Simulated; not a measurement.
# SiB4C: from a guess to a relaxed structure, part 3 of 3

Where does this trial cell of SiB4C go when cell and atoms are let free?

DFT PBE, scalar-relativistic, plane waves, PAW.

## 6. Full relaxation

The end of the coarse run is made exact in the group found at a tolerance of 0.06 Å and reduced to its primitive cell.

File input.yaml:

```yaml
crystal:
  lattice:
    - [0.0, 2.7931858531, 2.7931858531]
    - [2.7931858531, 0.0, 2.7931858531]
    - [2.7931858531, 2.7931858531, 0.0]
  atoms:
    - { symbol: Si, position: [0.0, 0.0, 0.0] }
    - { symbol: B, position: [0.8711435164, 0.3762854945, 0.3762854945] }
    - { symbol: B, position: [0.3762854945, 0.8711435164, 0.3762854945] }
    - { symbol: B, position: [0.3762854945, 0.3762854945, 0.8711435164] }
    - { symbol: B, position: [0.3762854945, 0.3762854945, 0.3762854945] }
    - { symbol: C, position: [0.75, 0.75, 0.75] }
basis:
  ecutwfc: 420
kpoints:
  mp_grid: { grid: [12, 12, 12] }
hamiltonian:
  xc: pbe
scf:
  occupations: { method: gaussian, width: 0.1 }
output:
  forces: true
  stress: true
  eigenvalues: true
  write_density: true
  write_potential: true
  elf: true
  volumetric_format: npy
relax:
  adjacent_minimum: "off"
  f_tol: 0.01
  max_steps: 80
  cell: { stress_tol: 0.05 }
```

Run with:

```bash
dft run input.yaml --threads 1 --pin off --max-ram 2560MiB --backend cpu --events-out ev --progress --plain --runs-dir out
```

The log of the run:

```text
Warning: RAYON_NUM_THREADS=1 ignored (pool sized by the plan → 1); use --threads N
Engine: dft, x86_64-unknown-linux-gnu
Pseudopotentials: kind: paw
Pseudopotential: Si, paw, valence charge 4, recommended cutoff 420 eV (normal), Si.paw
Pseudopotential: B, paw, valence charge 3, recommended cutoff 420 eV (normal), B.paw
Pseudopotential: C, paw, valence charge 4, recommended cutoff 420 eV (normal), C.paw
Functional definition: PBE
  parameter kappa = 0.804
  parameter beta = 0.06672455060314922
  exchange = pbe_x(kappa = kappa, mu = beta*pi^2/3)
  correlation = pbe_c(beta = beta)
Crystal: 6 atoms, lattice volume = 43.584 Å³
Basis set: ecut = 420 eV, 869 PW (Γ), exchange–correlation on 54×54×54 points (8 copies of the dense FFT grid, shifted against one another)
Bands: 16, of which v1, the nominal top of the filled ones, is band 10 counted from 1 (9 counted from 0)
Symmetry: 24 space group operations
Space group: F-43m (ITA 216), of the structure as read, at distance tolerance 3.5e-5 Å
k-points: 72 of 1728 (time reversal used)
Non-local potential: Si, projectors of the file, l = 0: 2, l = 1: 2, l = 2: 2
Non-local potential: B, projectors of the file, l = 0: 2, l = 1: 2, l = 2: 1
Non-local potential: C, projectors of the file, l = 0: 2, l = 1: 2, l = 2: 1
PAW form: soft (Blöchl's): semilocal exchange-correlation on the pseudo side does not see the compensation charge
PAW one-centre angular grid: Si, 110 points (default); XC on 64 Gauss nodes
PAW one-centre angular grid: B, 110 points (default); XC on 64 Gauss nodes
PAW one-centre angular grid: C, 110 points (default); XC on 64 Gauss nodes
Initial density: superposition of atomic densities (neutral atoms: chi_scale 0, normalization atom), corrected by the library's trained network
Initial wavefunctions: pseudopotential atomic-orbital guess
Functional: x = pbe(κ = 0.804, μ = 0.2195149727645171), c = pbe(β = 0.06672455060314922)
SCF iter   1: F=—  HF=-1499.318925 eV  |F-HF|=—  |Δ(HF+E_count)|=         —  Δρ=8.55e-3  dr2=2.81e-2  ethr=1.77e-3  ⟨swp⟩=5.3  Hψ=6030  notcnv=0  defer=1
preconditioner: auto → Kerker (q_TF=auto, 2.396 Å⁻¹)  [metal: Δε(μ)=0.036 eV  Ē_g=10.336 eV  σ=0.100 eV  W_gap=0.20  n_scr=14 (ndim 8)  ℏωp=25.2 eV  f_vac=0.000  D(μ)=1.89/eV (n_scr^D=14)]
SCF iter   2: F=—  HF=-1499.315003 eV  |F-HF|=—  |Δ(HF+E_count)|=   3.92e-3  Δρ=5.00e-3  dr2=9.57e-3  ethr=1.40e-4  ⟨swp⟩=1.0  Hψ=1728  notcnv=0  defer=2
SCF iter   3: F=—  HF=-1499.312997 eV  |F-HF|=—  |Δ(HF+E_count)|=   2.01e-3  Δρ=3.53e-4  dr2=3.91e-5  ethr=4.78e-5  ⟨swp⟩=2.3  Hψ=1808  notcnv=0  defer=2
SCF iter   4: F=—  HF=-1499.312973 eV  |F-HF|=—  |Δ(HF+E_count)|=   2.40e-5  Δρ=5.99e-5  dr2=1.24e-6  ethr=1.95e-7  ⟨swp⟩=2.7  Hψ=1802  notcnv=0  defer=2
iter 5 did not close the SCF: its close was put off for the readings that it lacked (scf_convergence_deferred on its scf_iter line)
SCF iter   5: F=-1499.312973 eV  HF=-1499.312973 eV  |F-HF|=6.88e-9  |Δ(HF+E_count)|=   2.82e-7  Δρ=8.27e-6  dr2=2.09e-8  ethr=6.20e-9  ⟨swp⟩=2.2  Hψ=1826  notcnv=0  defer=2
SCF iter   6: F=-1499.312973 eV  HF=-1499.312973 eV  |F-HF|=2.38e-10  |Δ(HF+E_count)|=   2.35e-9  Δρ=8.60e-7  dr2=4.00e-10  ethr=1.04e-10  ⟨swp⟩=7.4  Hψ=6414  notcnv=0
SCF 1 converged in 6 iterations: F = -1499.312973 eV  dr2 = 4.00e-10
relax step   1: F+E_penalty+E_count = -1499.31297320 eV  Δ(F+E_penalty+E_count) = +0.000e0 eV  max|allowed force component| = 4.668e-2 eV/Å  Δτ_max = 0.0000 Å  P = -1.500 GPa  Ω = 43.584 Å³  (6 SCF iters, dr2 threshold 1.00e-7 eV, accepted)
Crystal: 6 atoms, lattice volume = 43.424 Å³
Initial density: handed on by an earlier stage of this run
Initial wavefunctions: those handed on with the density
iter 1 solved again at ethr=9.80e-7 eV; its pass at ethr=3.10e-3 eV (dr2=1.96e-4 eV) is discarded
SCF iter   1: F=—  HF=-1499.314804 eV  |F-HF|=—  |Δ(HF+E_count)|=         —  Δρ=4.97e-4  dr2=2.00e-4  ethr=9.80e-7  ⟨swp⟩=1.0  Hψ=6264  notcnv=0
preconditioner: auto → Kerker (q_TF=auto, 2.398 Å⁻¹)  [metal: Δε(μ)=0.033 eV  Ē_g=10.355 eV  σ=0.100 eV  W_gap=0.18  n_scr=14 (ndim 8)  ℏωp=25.2 eV  f_vac=0.000  D(μ)=1.87/eV (n_scr^D=14)]
SCF iter   2: F=—  HF=-1499.314751 eV  |F-HF|=—  |Δ(HF+E_count)|=   5.39e-5  Δρ=2.87e-4  dr2=6.84e-5  ethr=9.80e-7  ⟨swp⟩=1.0  Hψ=1152  notcnv=0
iter 3 did not close the SCF: its close was put off for the readings that it lacked (scf_convergence_deferred on its scf_iter line)
SCF iter   3: F=-1499.314729 eV  HF=-1499.314730 eV  |F-HF|=1.05e-7  |Δ(HF+E_count)|=   2.10e-5  Δρ=2.05e-5  dr2=1.77e-7  ethr=3.42e-7  ⟨swp⟩=2.6  Hψ=1746  notcnv=0
iter 4 did not close the SCF: its close was put off for the readings that it lacked (scf_convergence_deferred on its scf_iter line)
SCF iter   4: F=-1499.314730 eV  HF=-1499.314730 eV  |F-HF|=1.59e-9  |Δ(HF+E_count)|=   3.40e-8  Δρ=2.44e-6  dr2=2.76e-9  ethr=8.83e-10  ⟨swp⟩=2.5  Hψ=1921  notcnv=0
iter 5 did not close the SCF: its close was put off for the readings that it lacked (scf_convergence_deferred on its scf_iter line)
SCF iter   5: F=-1499.314730 eV  HF=-1499.314730 eV  |F-HF|=3.71e-11  |Δ(HF+E_count)|=  5.40e-10  Δρ=3.81e-7  dr2=6.94e-11  ethr=1.38e-11  ⟨swp⟩=2.2  Hψ=1852  notcnv=0
SCF iter   6: F=-1499.314730 eV  HF=-1499.314730 eV  |F-HF|=2.27e-13  |Δ(HF+E_count)|=  1.84e-11  Δρ=5.72e-8  dr2=1.29e-12  ethr=1.00e-12  ⟨swp⟩=4.0  Hψ=4760  notcnv=0
SCF 2 converged in 6 iterations: F = -1499.314730 eV  dr2 = 1.29e-12
relax step   2: F+E_penalty+E_count = -1499.31472951 eV  Δ(F+E_penalty+E_count) = -1.756e-3 eV  max|allowed force component| = 4.003e-2 eV/Å  Δτ_max = 0.0011 Å  P = -0.790 GPa  Ω = 43.424 Å³  energy of the carried Pulay correction = +2.961e-4 eV  (6 SCF iters, dr2 threshold 6.00e-7 eV, accepted)
Crystal: 6 atoms, lattice volume = 43.233 Å³
iter 1 solved again at ethr=7.82e-6 eV; its pass at ethr=3.10e-3 eV (dr2=1.56e-3 eV) is discarded
SCF iter   1: F=—  HF=-1499.316966 eV  |F-HF|=—  |Δ(HF+E_count)|=         —  Δρ=1.41e-3  dr2=1.60e-3  ethr=7.82e-6  ⟨swp⟩=1.0  Hψ=6276  notcnv=0
preconditioner: auto → Kerker (q_TF=auto, 2.399 Å⁻¹)  [metal: Δε(μ)=0.023 eV  Ē_g=10.390 eV  σ=0.100 eV  W_gap=0.13  n_scr=14 (ndim 8)  ℏωp=25.3 eV  f_vac=0.000  D(μ)=1.87/eV (n_scr^D=14)]
SCF iter   2: F=—  HF=-1499.316575 eV  |F-HF|=—  |Δ(HF+E_count)|=   3.91e-4  Δρ=7.86e-4  dr2=5.08e-4  ethr=7.82e-6  ⟨swp⟩=1.0  Hψ=1152  notcnv=0
SCF iter   3: F=—  HF=-1499.316376 eV  |F-HF|=—  |Δ(HF+E_count)|=   1.99e-4  Δρ=5.05e-5  dr2=7.13e-7  ethr=2.54e-6  ⟨swp⟩=2.4  Hψ=1767  notcnv=0
iter 4 did not close the SCF: its close was put off for the readings that it lacked (scf_convergence_deferred on its scf_iter line)
SCF iter   4: F=-1499.316376 eV  HF=-1499.316376 eV  |F-HF|=8.19e-9  |Δ(HF+E_count)|=   1.09e-7  Δρ=7.91e-6  dr2=1.95e-8  ethr=3.57e-9  ⟨swp⟩=2.4  Hψ=1826  notcnv=0
iter 5 did not close the SCF: its close was put off for the readings that it lacked (scf_convergence_deferred on its scf_iter line)
SCF iter   5: F=-1499.316376 eV  HF=-1499.316376 eV  |F-HF|=8.07e-11  |Δ(HF+E_count)|=   2.49e-9  Δρ=6.90e-7  dr2=1.93e-10  ethr=9.75e-11  ⟨swp⟩=2.1  Hψ=1789  notcnv=0
SCF iter   6: F=-1499.316376 eV  HF=-1499.316376 eV  |F-HF|=2.05e-12  |Δ(HF+E_count)|=  2.55e-11  Δρ=1.18e-7  dr2=4.81e-12  ethr=1.00e-12  ⟨swp⟩=3.7  Hψ=4981  notcnv=0
SCF 3 converged in 6 iterations: F = -1499.316376 eV  dr2 = 4.81e-12
relax step   3: F+E_penalty+E_count = -1499.31637609 eV  Δ(F+E_penalty+E_count) = -1.647e-3 eV  max|allowed force component| = 1.331e-2 eV/Å  Δτ_max = 0.0048 Å  P = +0.132 GPa  Ω = 43.233 Å³  energy of the carried Pulay correction = +6.519e-4 eV  (6 SCF iters, dr2 threshold 6.00e-7 eV, accepted)
Crystal: 6 atoms, lattice volume = 43.273 Å³
iter 1 solved again at ethr=1.91e-6 eV; its pass at ethr=3.10e-3 eV (dr2=3.82e-4 eV) is discarded
SCF iter   1: F=—  HF=-1499.316602 eV  |F-HF|=—  |Δ(HF+E_count)|=         —  Δρ=6.83e-4  dr2=3.89e-4  ethr=1.91e-6  ⟨swp⟩=1.0  Hψ=6247  notcnv=0
preconditioner: auto → Kerker (q_TF=auto, 2.399 Å⁻¹)  [metal: Δε(μ)=0.015 eV  Ē_g=10.381 eV  σ=0.100 eV  W_gap=0.09  n_scr=14 (ndim 8)  ℏωp=25.2 eV  f_vac=0.000  D(μ)=1.88/eV (n_scr^D=14)]
SCF iter   2: F=—  HF=-1499.316502 eV  |F-HF|=—  |Δ(HF+E_count)|=   9.99e-5  Δρ=3.78e-4  dr2=1.21e-4  ethr=1.91e-6  ⟨swp⟩=1.0  Hψ=1152  notcnv=0
SCF iter   3: F=—  HF=-1499.316454 eV  |F-HF|=—  |Δ(HF+E_count)|=   4.82e-5  Δρ=2.57e-5  dr2=1.22e-7  ethr=6.05e-7  ⟨swp⟩=2.2  Hψ=1724  notcnv=0
SCF iter   4: F=—  HF=-1499.316441 eV  |F-HF|=—  |Δ(HF+E_count)|=   1.29e-5  Δρ=4.70e-6  dr2=4.14e-9  ethr=6.10e-10  ⟨swp⟩=2.3  Hψ=1799  notcnv=0
iter 5 did not close the SCF: its close was put off for the readings that it lacked (scf_convergence_deferred on its scf_iter line)
SCF iter   5: F=-1499.316441 eV  HF=-1499.316441 eV  |F-HF|=2.73e-12  |Δ(HF+E_count)|=  2.07e-10  Δρ=3.10e-7  dr2=2.75e-11  ethr=2.07e-11  ⟨swp⟩=1.4  Hψ=1349  notcnv=0
SCF iter   6: F=-1499.316441 eV  HF=-1499.316441 eV  |F-HF|=0.00e0  |Δ(HF+E_count)|=  4.55e-13  Δρ=4.17e-8  dr2=5.31e-13  ethr=1.00e-12  ⟨swp⟩=4.0  Hψ=4648  notcnv=0
SCF 4 converged in 6 iterations: F = -1499.316441 eV  dr2 = 5.31e-13
relax step   4: F+E_penalty+E_count = -1499.31644118 eV  Δ(F+E_penalty+E_count) = -6.510e-5 eV  max|allowed force component| = 9.594e-5 eV/Å  Δτ_max = 0.0027 Å  P = -0.004 GPa  Ω = 43.273 Å³  energy of the carried Pulay correction = +5.776e-4 eV  (6 SCF iters, accepted)
Initial wavefunctions: pseudopotential atomic-orbital guess (no wavefunctions were taken with the density)
iter 1 solved again at ethr=1.09e-7 eV; its pass at ethr=3.10e-3 eV (dr2=2.19e-5 eV) is discarded
SCF iter   1: F=—  HF=-1499.315795 eV  |F-HF|=—  |Δ(HF+E_count)|=         —  Δρ=2.71e-5  dr2=5.25e-8  ethr=1.09e-7  ⟨swp⟩=3.0  Hψ=8697  notcnv=0
preconditioner: auto → Kerker (q_TF=auto, 2.399 Å⁻¹)  [metal: Δε(μ)=0.014 eV  Ē_g=10.381 eV  σ=0.100 eV  W_gap=0.08  n_scr=14 (ndim 8)  ℏωp=25.2 eV  f_vac=0.000  D(μ)=1.88/eV (n_scr^D=14)]
SCF iter   2: F=—  HF=-1499.315784 eV  |F-HF|=—  |Δ(HF+E_count)|=   1.19e-5  Δρ=1.46e-5  dr2=1.47e-8  ethr=2.63e-10  ⟨swp⟩=2.6  Hψ=1932  notcnv=0
SCF iter   3: F=—  HF=-1499.315784 eV  |F-HF|=—  |Δ(HF+E_count)|=   3.75e-8  Δρ=7.61e-7  dr2=1.45e-10  ethr=7.34e-11  ⟨swp⟩=2.0  Hψ=1871  notcnv=0
iter 4 did not close the SCF: its close was put off for the readings that it lacked (scf_convergence_deferred on its scf_iter line)
SCF iter   4: F=-1499.315784 eV  HF=-1499.315784 eV  |F-HF|=4.55e-13  |Δ(HF+E_count)|=  7.28e-12  Δρ=1.36e-7  dr2=4.11e-12  ethr=1.00e-12  ⟨swp⟩=2.2  Hψ=1879  notcnv=0
iter 5 did not close the SCF: its close was put off for the readings that it lacked (scf_convergence_deferred on its scf_iter line)
SCF iter   5: F=-1499.315784 eV  HF=-1499.315784 eV  |F-HF|=0.00e0  |Δ(HF+E_count)|=  4.55e-13  Δρ=2.19e-8  dr2=1.70e-13  ethr=1.00e-12  ⟨swp⟩=1.0  Hψ=1152  notcnv=0
iter 6 did not close the SCF: its close was put off for the readings that it lacked (scf_convergence_deferred on its scf_iter line)
SCF iter   6: F=-1499.315784 eV  HF=-1499.315784 eV  |F-HF|=9.09e-13  |Δ(HF+E_count)|=  4.55e-13  Δρ=4.52e-9  dr2=7.24e-15  ethr=1.00e-12  ⟨swp⟩=1.0  Hψ=1152  notcnv=0
iter 7 did not close the SCF: its close was put off for the readings that it lacked (scf_convergence_deferred on its scf_iter line)
SCF iter   7: F=-1499.315784 eV  HF=-1499.315784 eV  |F-HF|=6.82e-13  |Δ(HF+E_count)|=  2.27e-13  Δρ=1.41e-9  dr2=8.91e-16  ethr=1.00e-12  ⟨swp⟩=1.0  Hψ=1152  notcnv=0
SCF iter   8: F=-1499.315784 eV  HF=-1499.315784 eV  |F-HF|=4.55e-13  |Δ(HF+E_count)|=  2.27e-13  Δρ=2.21e-10  dr2=9.11e-18  ethr=1.00e-12  ⟨swp⟩=1.8  Hψ=2721  notcnv=0
SCF 5 converged in 8 iterations: F = -1499.315784 eV  dr2 = 9.11e-18
relax step   5: F+E_penalty+E_count = -1499.31578357 eV  Δ(F+E_penalty+E_count) = +6.576e-4 eV  max|allowed force component| = 7.461e-6 eV/Å  Δτ_max = 0.0000 Å  P = -0.021 GPa  Ω = 43.273 Å³  stress off target by 2.11e-2 GPa  SCF on the basis re-selected at this cell (its energy is not comparable with the rows above)  (8 SCF iters)
basis re-selected at this cell: Δ(F+E_penalty+E_count) = +6.576e-4 eV, ΔP = -0.017 GPa vs the last step (what re-selecting the basis moved, of the pressure what is left beyond the Pulay correction that the steps carried, after the strain that the cell walked since its last selection, with what the two solves' SCF thresholds leave and, on support functions, any second-order correction that the steps lacked; it is no measure of the basis error at this ecutwfc). This SCF's stress stands 2.11e-2 GPa from its target on what of the cell is left free (relax.cell.stress_tol is 5.00e-2 GPa) and its largest allowed force component is 7.46e-6 eV/Å (relax.f_tol is 1.00e-2 eV/Å): within both
SCF converged after 8 iterations
Free energy (F): -1499.315784 eV
Harris-Foulkes:  -1499.315784 eV  (|F-HF|=4.55e-13)
Internal energy: -1499.306363 eV  (E = F + TS)
E sigma→0 (E₀):  -1499.311073 eV
Entropy (-TS):   -0.009421 eV (-1.570 meV/atom)
Fermi energy:    13.397246 eV
--- Per-component energies (eV) ---
  E_band       = 118.211186
  E_kinetic    = 316.351682
  E_local      = -49.126982  (includes V_loc(G=0)·N_el)
  E_nonlocal   = 98.589179
  E_hartree    = 14.598429
  E_xc         = -232.656885
  E_vxc        = -260.480065  (∫ρ·V_xc dr)
  E_paw        = -923.239431  (= ΣΔE_a)
  E_vpaw       = -16.319486  (= ΣTr[D̂ρ^β])
  E_aug_tail   = -0.000001  (compensation charges beyond the density's cutoff)
  E_ewald      = -723.822355
  E_smearing   = -0.009421  (= −TS)
  E_closure    = 0.000000  (closes the sum)
  Σ components = -1499.315784   (vs F -1499.315784, Δ=0.00e0)
--- Forces (eV/Å), atoms counted from 1 ---
  atom   1  Si     0.00000000    -0.00000000     0.00000000
  atom   2  B      0.00000746    -0.00000746    -0.00000746
  atom   3  B     -0.00000746     0.00000746    -0.00000746
  atom   4  B     -0.00000746    -0.00000746     0.00000746
  atom   5  B      0.00000746     0.00000746     0.00000746
  atom   6  C      0.00000000    -0.00000000     0.00000000
  max |Σ_I F_I| component: 2.22e-16 eV/Å
--- Stress (GPa, compression-positive) ---
       -0.021134      -0.000000      -0.000000
       -0.000000      -0.021134      -0.000000
       -0.000000      -0.000000      -0.021134
  P = ⅓ Tr σ = -0.0211 GPa (-0.211 kbar)
--- Band table (eV; the first three rows and the last of 72) ---
  k-point 0: bands = ["-4.9141", "4.1117", "6.2087", "6.2087", "6.2087", "6.5711", "8.9514", "8.9514", "8.9514", "10.5885", "10.5885", "12.1454", "12.8442", "12.8442", "12.8442", "21.3223"]
  k-point 1: bands = ["-4.8293", "3.9326", "5.2298", "6.1463", "6.1463", "7.0699", "9.0370", "9.0370", "9.4566", "10.2807", "10.2807", "12.0153", "13.3868", "13.3868", "13.5157", "20.9610"]
  k-point 2: bands = ["-4.5751", "3.0759", "4.4950", "6.0141", "6.0141", "7.2359", "8.8562", "8.8562", "10.1192", "10.2467", "10.2467", "12.7315", "14.4809", "14.4809", "14.6877", "20.0513"]
  k-point 71: bands = ["-0.3699", "0.0449", "0.1235", "0.7539", "7.0906", "7.2456", "8.3203", "9.7422", "14.0444", "14.3504", "15.2500", "15.2593", "15.4068", "16.5610", "18.2008", "19.2079"]
--- Relaxed structure (4 steps of the walk, 4 accepted, 1 SCFs on fresh bases) ---
  F+E_penalty+E_count = -1499.31578357 eV   max|allowed force component| = 7.461e-6 eV/Å   (the final SCF, on the basis selected at the relaxed cell)
  cell:  # Å, volume = 43.2728 Å³
    - [-4.9990632278487536e-33, 2.7865160310368826, 2.7865160310368826]
    - [2.7865160310368826, -7.645842841965274e-33, 2.7865160310368826]
    - [2.7865160310368826, 2.7865160310368826, 5.6021269792112685e-33]
  atoms:
    - { symbol: Si, position: [-1.1561588507965716e-17, -1.164568977550023e-17, -1.1542180523150057e-17] }
    - { symbol: B, position: [0.8684945534996499, 0.37716848216678345, 0.37716848216678334] }
    - { symbol: B, position: [0.37716848216678345, 0.8684945534996499, 0.37716848216678334] }
    - { symbol: B, position: [0.37716848216678345, 0.37716848216678345, 0.8684945534996499] }
    - { symbol: B, position: [0.37716848216678345, 0.37716848216678345, 0.37716848216678345] }
    - { symbol: C, position: [0.7500000000000002, 0.7500000000000002, 0.7500000000000002] }
```

It took 17 s on 1 thread of Intel Xeon 6975P-C (Granite Rapids), shared host; peak memory 0.42 GiB.

The steps of the relaxation:

| step | E - E(step 1) (eV/cell) | largest force component (eV/Å) | pressure (GPa) | volume (Å³) |
| --- | --- | --- | --- | --- |
| 1 | 0.0000 | 0.0467 | -1.50 | 43.58 |
| 2 | -0.0018 | 0.0400 | -0.79 | 43.42 |
| 3 | -0.0034 | 0.0133 | 0.13 | 43.23 |
| 4 | -0.0035 | 0.0001 | 0.00 | 43.27 |
| 5 | -0.0028 | 0.0000 | -0.02 | 43.27 |

Step 1 is the start. Step 5 repeats the geometry before it on a plane-wave basis chosen anew for that cell, so its energy need not be comparable with the rows above.

Lengths and angles in the start's conventional setting:

|  | before | after | change |
| --- | --- | --- | --- |
| a (Å) | 5.586 | 5.573 | -0.2 % |
| b (Å) | 5.586 | 5.573 | -0.2 % |
| c (Å) | 5.586 | 5.573 | -0.2 % |
| volume (Å³/atom) | 7.26 | 7.21 | -0.7 % |
| shortest distance (Å) | 1.955 | 1.936 | -1.0 % |
| space group (0.01 Å) | F-43m | F-43m | same |

Forces and stress were held to the start's 24 operations: a distortion of lower symmetry was not tested.

Axes a, b and c in the maps are those of this run's conventional cell (a, b, c = 5.573, 5.573, 5.573 Å).

Density in a lattice plane of the grid's cell (edges 5.57 and 5.57 Å, at 0.123 of the third edge), which holds B.

Ten even steps from '0' (0.31 e/Å³) to '9' (0.82 e/Å³):
```
111111356667532110000001
111112464146520000000000
011122564246410012331000
012223456665200136764100
134544344543100158985100
256665432221000146763100
464246522111000013321001
564146421111100000000002
576665311111110000001123
555432100111111100123455
532110000001111111356667
520000000000111112464146
410012331000011122564246
200136764100012223456665
100158985100134544344543
000146763100256665432221
000013321001464246522111
100000000002564146421111
110000001123576665311111
111100123455555432100111
```
Columns run along the first of these edges and rows up along the second, over one cell in 24 and 20 even steps from the bottom left corner. Atoms in the plane (fractional): B at (0.12, 0.62), B at (0.62, 0.12), B at (0.38, 0.88), B at (0.88, 0.38).

ELF in the same plane.

Ten even steps from '0' (0.02) to '9' (0.74):
```
667767874347876544444555
677667851014764333444455
566667851004653346776545
567777875456643468997544
678888888887643589998534
665457877776544579986434
640015876666554567764335
741015876677655444433346
874347876776655544444567
998766655666666655666779
876544444555667767874347
764333444455677667851014
653346776545566667851004
643468997544567777875456
643589998534678888888887
544579986434665457877776
554567764335640015876666
655444433346741015876677
655544444567874347876776
666655666779998766655666
```
Columns run along the first of these edges and rows up along the second, over one cell in 24 and 20 even steps from the bottom left corner. Atoms in the plane (fractional): B at (0.12, 0.62), B at (0.62, 0.12), B at (0.38, 0.88), B at (0.88, 0.38).

Both are smooth fields of the valence electrons: close to the nuclei they are not physical.

Maxima of ELF outside the ion cores: 0.81 in the shell around C, 0.6 Å from C; 0.72 on the B–B line, 1.0 Å from B.

## 7. Changing settings: ecutwfc 600 eV, mp_grid.grid [15, 15, 15], mixing.algorithm anderson, mixing.beta 0.9

Edit input.yaml of step 6 so:

```diff
@@ -13,5 +13,5 @@
 basis:
-  ecutwfc: 420
+  ecutwfc: "600 eV"
 kpoints:
-  mp_grid: { grid: [12, 12, 12] }
+  mp_grid: { grid: [15, 15, 15] }
 hamiltonian:
@@ -20,10 +20,7 @@
   occupations: { method: gaussian, width: 0.1 }
+  mixing: { algorithm: anderson, beta: 0.9 }
 output:
   forces: true
+  eigenvalues: true
   stress: true
-  eigenvalues: true
-  write_density: true
-  write_potential: true
-  elf: true
-  volumetric_format: npy
 relax:
```

Run with:

```bash
dft run input.yaml --threads 1 --pin off --max-ram 2560MiB --backend cpu --events-out ev --progress --plain --runs-dir out
```

The log of the run (excerpt; [...] marks lines left out):

```text
Warning: RAYON_NUM_THREADS=1 ignored (pool sized by the plan → 1); use --threads N
[...]
[... 5 set-up lines as earlier in the session ...]
[...]
Crystal: 6 atoms, lattice volume = 43.584 Å³
[...]
  atoms:
    - { symbol: Si, position: [-1.1571292500373545e-17, -1.1454844591479595e-17, -1.1674801752723716e-17] }
    - { symbol: B, position: [0.8676210113995098, 0.3774596628668301, 0.3774596628668301] }
    - { symbol: B, position: [0.3774596628668301, 0.8676210113995098, 0.3774596628668301] }
    - { symbol: B, position: [0.3774596628668301, 0.3774596628668301, 0.8676210113995098] }
    - { symbol: B, position: [0.3774596628668301, 0.3774596628668301, 0.3774596628668301] }
    - { symbol: C, position: [0.7500000000000001, 0.7500000000000001, 0.7500000000000001] }
```

It took 49 s on 1 thread of Intel Xeon 6975P-C (Granite Rapids), shared host; peak memory 0.52 GiB.

| run | ending | energy change | pressure (GPa) | gap (eV) | force (eV/Å) | cycles | time |
| --- | --- | --- | --- | --- | --- | --- | --- |
| step 6 | converged | 0 | 0.0 | 0.00 | 0.00 | - | 17 s |
| variant | converged | -1.3 meV/atom | 0.0 | 0.00 | 0.00 | - | 49 s |

More than one kind of setting changed, and this run alone doesn't tell their shares apart.

## 8. What came out

This closing draws on all 3 parts. Changes of volume or cell count from the first structure of part 1.

| quantity | value |
| --- | --- |
| symmetry at the end (tolerance 0.05 Å) | space group F-43m (No. 216) |
| conventional cell | a = 5.573 Å, b = 5.573 Å, c = 5.573 Å, α = 90.00°, β = 90.00°, γ = 90.00° |
| volume | 7.21 Å³/atom |
| energy over the elements | +1.85 eV/atom |
| gap on the mesh | none (metal) |

What this shows: The space group F-43m (No. 216) is kept, and the volume per atom shrinks by 21.7 % from the first guess. With a positive formation energy it can't be a ground state. No finished test with a distortion of lower symmetry is shown, so the end may be a saddle point. Other magnetic orders were not searched.
